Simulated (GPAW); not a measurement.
A run of GPAW 26.7.0:

Contents of run.py:

```python
from ase import Atoms
from ase.dft.bandgap import bandgap
from ase.io import write
from ase.units import GPa
from gpaw import GPAW, PW, setup_paths

setup_paths.insert(0, '.')

atoms = Atoms(['Fe', 'Fe', 'B', 'B', 'B', 'B'],
              cell=[[6.09, 0.0, 0.0],
                    [-1.5225, 2.6370473545, 0.0],
                    [0.0, 0.0, 3.035]],
              scaled_positions=[[0.0, 0.0, 0.0],
                                [0.5, 0.0, 0.0],
                                [0.3333333334, 0.3333333333, 0.5],
                                [0.8333333333, 0.3333333333, 0.5],
                                [0.1666666666, 0.6666666667, 0.5],
                                [0.6666666667, 0.6666666667, 0.5]],
              pbc=True)
atoms.set_initial_magnetic_moments([4.5, -4.5, 0.0, 0.0, 0.0, 0.0])

calc = GPAW(mode=PW(800),
            xc='PBEsol',
            kpts={'size': (7, 7, 6), 'gamma': True},
            occupations={'name': 'fermi-dirac', 'width': 0.05},
            nbands=31,
            convergence={'density': 1e-05, 'energy': 1e-05},
            maxiter=150,
            txt='gpaw.txt')
atoms.calc = calc
energy = atoms.get_potential_energy()
forces = atoms.get_forces()
stress = atoms.get_stress()
calc.write('gs.gpw')
write('result.traj', atoms)
print(f'Energy: {energy:.6f} eV')
print('Forces (eV/A):')
print(forces.round(4))
print('Stress (GPa):', (stress / GPa).round(3))
print('Moments:', calc.get_magnetic_moments().round(3))
print('Fermi level:', round(calc.get_fermi_level(), 4), 'eV')
print(f'Gap: {bandgap(calc)[0]:.4f} eV, direct: {bandgap(calc, direct=True)[0]:.4f} eV')
```

Potentials or basis: PAW data sets generated in the run's folder for this functional, pw.

Launch:

```console
$ gpaw-setup -f PBEsol B Fe
$ OMP_NUM_THREADS=1 python run.py
```

Hardware: 1 thread of Intel(R) Xeon(R) 6975P-C (Granite Rapids), with other jobs on the host.

Q: Estimate the wall time of this run.

A: Wall time 3.8 min on 1 thread of Intel(R) Xeon(R) 6975P-C (Granite Rapids) (shared host), peak memory 0.49 GiB. Counts: scf iterations 19, plane waves 2524, bands 31, k points 100.
